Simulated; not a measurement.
# CH₄BClSi: single points with varied inputs

Aim: run CH₄BClSi under a spread of inputs, and see what each costs and gives.

The runs use an electronic-structure code, Gaussian basis; the settings change from run to run.

## Step 1: The relaxed structure

The structure was relaxed beforehand with PBE0-D4 in a triple-zeta def2 set.

SMILES `ClB1C[SiH2]1`, 8 atoms, charge 0, spin multiplicity 1.

Atoms are counted from 1 here; the program's logs count them from 0.

Bond lengths: Cl1–B2 1.726 Å, B2–C3 1.512 Å, B2–Si4 1.928 Å, C3–Si4 1.958 Å, C3–H5 1.094 Å, C3–H6 1.088 Å, Si4–H7 1.480 Å, Si4–H8 1.484 Å. Angles: Cl1–B2–C3 134.9°, Cl1–B2–Si4 146.0°, C3–B2–Si4 68.1°, B2–C3–Si4 66.1°, B2–C3–H5 116.4°, B2–C3–H6 124.4°, Si4–C3–H5 95.4°, Si4–C3–H6 134.9°, H5–C3–H6 111.6°, B2–Si4–C3 45.8°, B2–Si4–H7 125.6°, B2–Si4–H8 121.7°, C3–Si4–H7 108.5°, C3–Si4–H8 122.6°, H7–Si4–H8 112.3°.

Geometry (Å):

```
Cl   -2.59980    0.94377    0.06662
B    -0.97588    0.44635   -0.24063
C     0.37201    0.76617    0.36625
Si    0.24181   -1.04300   -0.37024
H     1.14903    1.10360   -0.32670
H     0.51441    1.18148    1.36141
H     1.29347   -1.20898   -1.39816
H     0.09714   -2.24639    0.48585
```

## Step 2: RPBE/def2-TZVPD

Set apart from the defaults: a point charge of 1.00 e beside it, D3(BJ) dispersion.

in.yaml reads:

```yaml
crystal:
  periodic: [false, false, false]
  atoms:
    - {symbol: Cl, position_ang: [-2.599800, 0.943767, 0.066621]}
    - {symbol: B, position_ang: [-0.975875, 0.446348, -0.240634]}
    - {symbol: C, position_ang: [0.372013, 0.766173, 0.366250]}
    - {symbol: Si, position_ang: [0.241811, -1.043001, -0.370238]}
    - {symbol: H, position_ang: [1.149032, 1.103601, -0.326701]}
    - {symbol: H, position_ang: [0.514411, 1.181482, 1.361411]}
    - {symbol: H, position_ang: [1.293466, -1.208976, -1.398157]}
    - {symbol: H, position_ang: [0.097139, -2.246392, 0.485849]}
basis:
  gaussian: {orbitals: def2-TZVPD, point_charges: [{charge: 1.00, position_ang: [6.042, -0.954, 0.697]}]}
hamiltonian: {xc: {name: RPBE}, dispersion: d3bj}
output: {forces: true}
```

The run is started by

```
> dft run in.yaml --threads 2 --pin off --events-out ev --progress --plain --max-ram 4352MiB
```

What it wrote:

```text
Functional definition: RPBE
  name "RPBE"
  cite "Hammer, Hansen & Nørskov, Phys. Rev. B 59, 7413 (1999) doi:10.1103/PhysRevB.59.7413"
  cite "Perdew, Burke & Ernzerhof, Phys. Rev. Lett. 77, 3865 (1996) doi:10.1103/PhysRevLett.77.3865"
  parameter kappa = 0.804
  parameter beta = 0.06672455060314922
  exchange = rpbe_x(kappa = kappa, mu = beta*pi^2/3)
  correlation = pbe_c(beta = beta)
1098 factors; their error is unknown
mean field evaluation 1: about -22164.0297 eV, gradient 7.3e1 eV
mean field evaluation 2: about -22077.7702 eV, gradient 1.5e2 eV
mean field evaluation 4: about -22176.0838 eV, gradient 2.2e1 eV
mean field evaluation 8: about -22177.7030 eV, gradient 1.5e-1 eV
mean field evaluation 16: about -22177.6800 eV, gradient 4.6e-3 eV
mean field -22177.68001828 eV, -815.0147081004 hartree, gradient 2.1e-5 eV, S^2 0.000000; 0 other end points of the search recorded, 0 dependent functions left out
the calculation of the forces begins
reference -22177.68007679 eV, -815.0147102505 hartree; 23, 23 occupied and 176, 176 virtual orbitals, 1098 factors
Total energy: -22178.77596557 eV, -815.0549834204 hartree
Atom 0 at    -2.599800     0.943767     0.066621 Å, force     0.001839    -0.038956    -0.010427 eV/Å
Atom 1 at    -0.975875     0.446348    -0.240634 Å, force    -0.384943     0.129527    -0.119419 eV/Å
Atom 2 at     0.372013     0.766173     0.366250 Å, force     0.279255     0.097702     0.156090 eV/Å
Atom 3 at     0.241811    -1.043001    -0.370238 Å, force    -0.264208    -0.218319    -0.067352 eV/Å
Atom 4 at     1.149032     1.103601    -0.326701 Å, force     0.109157     0.130947    -0.161291 eV/Å
Atom 5 at     0.514411     1.181482     1.361411 Å, force    -0.003514     0.095154     0.227156 eV/Å
Atom 6 at     1.293466    -1.208976    -1.398157 Å, force     0.237362    -0.025775    -0.142520 eV/Å
Atom 7 at     0.097139    -2.246392     0.485849 Å, force     0.044822    -0.163383     0.120373 eV/Å
Dipole moment:    -0.027104     0.057355     0.004454 e Å
```

It took 3.1 s on 2 threads of Arm Neoverse V2, shared host.

Largest force 0.423 eV/Å, dipole 0.31 D.

## Step 3: B97/x2c-TZVPPall

This run has multiplicity 3.

in.yaml: that of step 2 with these lines changed.

```diff
@@ -12,4 +12,5 @@
 basis:
-  gaussian: {orbitals: def2-TZVPD, point_charges: [{charge: 1.00, position_ang: [6.042, -0.954, 0.697]}]}
-hamiltonian: {xc: {name: RPBE}, dispersion: d3bj}
+  gaussian: {orbitals: x2c-TZVPPall}
+magnetization: {spin_polarized: true, initial_magnetization: 2}
+hamiltonian: {xc: {name: B97}}
 output: {forces: true}
```

Same command.

What it wrote:

```text
Functional definition: B97
  name "B97"
  cite "Becke, J. Chem. Phys. 107, 8554 (1997) doi:10.1063/1.475007"
  parameter cx = 0.1943
  parameter cx0 = 0.8094
  parameter cx1 = 0.5073
  parameter cx2 = 0.7481
  parameter css0 = 0.1737
  parameter css1 = 2.3487
  parameter css2 = -2.4868
  parameter cos0 = 0.9454
  parameter cos1 = 0.7471
  parameter cos2 = -4.5961
  exchange = spin_sum(e_x_unif_s*poly(b97_u_x, cx0, cx1, cx2)) + cx*exact_x
  correlation = spin_sum(e_c_pw_same_spin*poly(b97_u_same, css0, css1, css2))
      + integral(e_c_pw_opposite_spin*poly(b97_u_opposite, cos0, cos1, cos2))
1185 factors; their error is unknown
mean field evaluation 1: about -22218.2547 eV, gradient 4.6e1 eV
mean field evaluation 2: about -22189.0281 eV, gradient 7.7e1 eV
mean field evaluation 4: about -22228.6850 eV, gradient 7.7e0 eV
mean field evaluation 8: about -22229.0950 eV, gradient 1.7e-1 eV
mean field evaluation 16: about -22229.1244 eV, gradient 2.3e-3 eV
mean field -22229.12436612 eV, -816.9052530134 hartree, gradient 5.9e-5 eV, S^2 2.005982; 2 other end points of the search recorded, 0 dependent functions left out
the calculation of the forces begins
reference -22229.12439600 eV, -816.9052541112 hartree; 24, 22 occupied and 178, 180 virtual orbitals, 1185 factors
Total energy: -22229.12439600 eV, -816.9052541112 hartree
Relativity: scalar
Atom 0 at    -2.599800     0.943767     0.066621 Å, force    -0.546212    -0.372920    -0.156843 eV/Å
Atom 1 at    -0.975875     0.446348    -0.240634 Å, force    -1.286287     2.480585    -0.288826 eV/Å
Atom 2 at     0.372013     0.766173     0.366250 Å, force     0.835611    -0.910340    -1.156154 eV/Å
Atom 3 at     0.241811    -1.043001    -0.370238 Å, force     1.550984    -0.741480     1.598458 eV/Å
Atom 4 at     1.149032     1.103601    -0.326701 Å, force    -0.021769     0.485133     0.072685 eV/Å
Atom 5 at     0.514411     1.181482     1.361411 Å, force    -0.201598    -0.701224     0.439544 eV/Å
Atom 6 at     1.293466    -1.208976    -1.398157 Å, force    -0.410836    -0.181224    -0.464170 eV/Å
Atom 7 at     0.097139    -2.246392     0.485849 Å, force     0.080107    -0.058529    -0.044694 eV/Å
Dipole moment:     0.333355    -0.229061    -0.013168 e Å
```

Wall time 17 s (2 threads of Arm Neoverse V2, shared host); peak memory 0.7 GiB.

Largest force 2.809 eV/Å, dipole 1.94 D, ⟨S²⟩ 2.006.

## Step 4: wB97X/6-31++G**

Options: charge +1, multiplicity 2, high accuracy.

in.yaml: that of step 3 with these lines changed.

```diff
@@ -12,5 +12,7 @@
 basis:
-  gaussian: {orbitals: x2c-TZVPPall}
-magnetization: {spin_polarized: true, initial_magnetization: 2}
-hamiltonian: {xc: {name: B97}}
+  gaussian: {orbitals: "6-31++G**"}
+total_charge: 1
+magnetization: {spin_polarized: true, initial_magnetization: 1}
+hamiltonian: {xc: {name: wB97X}}
+accuracy: high
 output: {forces: true}
```

The command is unchanged.

What it wrote:

```text
Functional definition: wB97X
  name "wB97X"
  cite "Chai & Head-Gordon, J. Chem. Phys. 128, 084106 (2008) doi:10.1063/1.2834918"
  cite "Becke, J. Chem. Phys. 107, 8554 (1997) doi:10.1063/1.475007"
  parameter omega = 0.3/bohr
  parameter cx = 0.157706
  parameter cx1 = 0.726479
  parameter cx2 = 1.04760
  parameter cx3 = -5.70635
  parameter cx4 = 13.2794
  parameter css1 = -4.33879
  parameter css2 = 18.2308
  parameter css3 = -31.7430
  parameter css4 = 17.2901
  parameter cos1 = 2.37031
  parameter cos2 = -11.3995
  parameter cos3 = 6.58405
  parameter cos4 = -3.78132
  # The coefficients of nought are those of the uniform gas.
  exchange = spin_sum(e_x_unif_sr(omega)*poly(b97_u_x, 1 - cx, cx1, cx2, cx3, cx4)) + cx*exact_x_sr(omega)
      + exact_x_lr(omega)
  correlation = spin_sum(e_c_pw_same_spin*poly(b97_u_same, 1, css1, css2, css3, css4))
      + integral(e_c_pw_opposite_spin*poly(b97_u_opposite, 1, cos1, cos2, cos3, cos4))
2230 factors; integrals over basis functions are off by at most 3.7e-9 eV
480 factors; integrals over basis functions are off by at most 2.4e-9 eV
mean field evaluation 1: about -22160.6740 eV, gradient 3.7e1 eV
mean field evaluation 2: about -22162.7026 eV, gradient 3.0e1 eV
mean field evaluation 4: about -22167.5245 eV, gradient 1.2e0 eV
mean field evaluation 8: about -22167.6291 eV, gradient 2.1e-1 eV
mean field evaluation 16: about -22167.6365 eV, gradient 1.1e-2 eV
mean field evaluation 32: about -22167.6365 eV, gradient 8.3e-7 eV
mean field -22167.63647058 eV, -814.6456145302 hartree, gradient 6.4e-8 eV, S^2 0.753896; 2 other end points of the search recorded, 0 dependent functions left out
the calculation of the forces begins
reference -22167.63646280 eV, -814.6456142443 hartree; 23, 22 occupied and 85, 86 virtual orbitals, 2230 factors
Total energy: -22167.63646280 eV, -814.6456142443 hartree
Atom 0 at    -2.599800     0.943767     0.066621 Å, force     1.199331    -0.976066    -0.669325 eV/Å
Atom 1 at    -0.975875     0.446348    -0.240634 Å, force    -2.450338     3.961624     1.648409 eV/Å
Atom 2 at     0.372013     0.766173     0.366250 Å, force    -0.336099    -0.497023    -1.710793 eV/Å
Atom 3 at     0.241811    -1.043001    -0.370238 Å, force     2.957008    -2.359246     1.010349 eV/Å
Atom 4 at     1.149032     1.103601    -0.326701 Å, force     0.019564    -0.025100    -0.159008 eV/Å
Atom 5 at     0.514411     1.181482     1.361411 Å, force    -0.408027    -0.471853     0.381256 eV/Å
Atom 6 at     1.293466    -1.208976    -1.398157 Å, force    -0.510114     0.193291    -0.275947 eV/Å
Atom 7 at     0.097139    -2.246392     0.485849 Å, force    -0.471325     0.174372    -0.224940 eV/Å
Dipole moment:     0.684276    -0.348975    -0.137432 e Å
```

Wall time 53 s (2 threads of Arm Neoverse V2, shared host); peak memory 1.1 GiB.

Largest force 4.941 eV/Å, ⟨S²⟩ 0.754.

## Step 5: SPW92/6-31G

This run has charge -1, multiplicity 2, a point charge of 1.00 e beside it.

in.yaml: that of step 4 with these lines changed.

```diff
@@ -12,7 +12,5 @@
 basis:
-  gaussian: {orbitals: "6-31++G**"}
-total_charge: 1
+  gaussian: {orbitals: 6-31G, point_charges: [{charge: 1.00, position_ang: [4.829, -0.821, -0.520]}]}
+total_charge: -1
 magnetization: {spin_polarized: true, initial_magnetization: 1}
-hamiltonian: {xc: {name: wB97X}}
-accuracy: high
-output: {forces: true}
+hamiltonian: {xc: {name: SPW92}}
```

Same command.

What it wrote:

```text
Functional definition: SPW92
  name "SPW92"
  cite "Dirac, Proc. Camb. Phil. Soc. 26, 376 (1930) doi:10.1017/S0305004100016108"
  cite "Slater, Phys. Rev. 81, 385 (1951) doi:10.1103/PhysRev.81.385"
  cite "Perdew & Wang, Phys. Rev. B 45, 13244 (1992) doi:10.1103/PhysRevB.45.13244"
  exchange = slater_x
  correlation = pw_c
661 factors; integrals over basis functions are off by at most 2.0e-4 eV
mean field evaluation 1: about -22083.2154 eV, gradient 2.8e1 eV
mean field evaluation 2: about -22074.6009 eV, gradient 4.6e1 eV
mean field evaluation 4: about -22087.3854 eV, gradient 3.9e0 eV
mean field evaluation 8: about -22087.5012 eV, gradient 7.2e-2 eV
mean field evaluation 16: about -22087.5012 eV, gradient 1.6e-5 eV
mean field -22087.50123687 eV, -811.7006990088 hartree, gradient 1.6e-5 eV, S^2 0.752480; 1 other end points of the search recorded, 0 dependent functions left out
reference -22087.50126820 eV, -811.7007001601 hartree; 24, 23 occupied and 28, 29 virtual orbitals, 661 factors
Total energy: -22087.50126820 eV, -811.7007001601 hartree
```

It took 0.65 s on 2 threads of Arm Neoverse V2, shared host.

⟨S²⟩ 0.752.

## Step 6: LC-wPBE/cc-pVTZ-DK

Options: charge +1, multiplicity 2.

in.yaml: that of step 5 with these lines changed.

```diff
@@ -12,5 +12,5 @@
 basis:
-  gaussian: {orbitals: 6-31G, point_charges: [{charge: 1.00, position_ang: [4.829, -0.821, -0.520]}]}
-total_charge: -1
+  gaussian: {orbitals: cc-pVTZ-DK}
+total_charge: 1
 magnetization: {spin_polarized: true, initial_magnetization: 1}
-hamiltonian: {xc: {name: SPW92}}
+hamiltonian: {xc: {name: LC-wPBE}}
```

Same command.

What it wrote:

```text
Functional definition: LC-wPBE
  name "LC-wPBE"
  cite "Vydrov & Scuseria, J. Chem. Phys. 125, 234109 (2006) doi:10.1063/1.2409292"
  cite "Heyd & Scuseria, J. Chem. Phys. 120, 7274 (2004) doi:10.1063/1.1668634"
  cite "Ernzerhof & Perdew, J. Chem. Phys. 109, 3313 (1998) doi:10.1063/1.476928"
  cite "Perdew, Burke & Ernzerhof, Phys. Rev. Lett. 77, 3865 (1996) doi:10.1103/PhysRevLett.77.3865"
  parent pbe
  parameter omega = 0.4/bohr
  exchange = pbe_x_sr(omega) + exact_x_lr(omega)
  correlation = pbe_c
1165 factors; their error is unknown
360 factors; integrals over basis functions are off by at most 4.0e-5 eV
mean field evaluation 1: about -22213.6405 eV, gradient 3.4e1 eV
mean field evaluation 2: about -22215.7046 eV, gradient 2.6e1 eV
mean field evaluation 4: about -22219.0687 eV, gradient 1.2e0 eV
mean field evaluation 8: about -22219.0966 eV, gradient 2.2e-1 eV
mean field evaluation 16: about -22219.0579 eV, gradient 3.2e-3 eV
mean field -22219.05794612 eV, -816.5353189014 hartree, gradient 1.9e-5 eV, S^2 0.756016; 2 other end points of the search recorded, 0 dependent functions left out
reference -22219.05794612 eV, -816.5353189016 hartree; 23, 22 occupied and 161, 162 virtual orbitals, 1165 factors
Total energy: -22219.05794612 eV, -816.5353189016 hartree
Relativity: scalar
```

It took 6.5 s on 2 threads of Arm Neoverse V2, shared host.

⟨S²⟩ 0.756.

(Continued in part 2 of 2.)
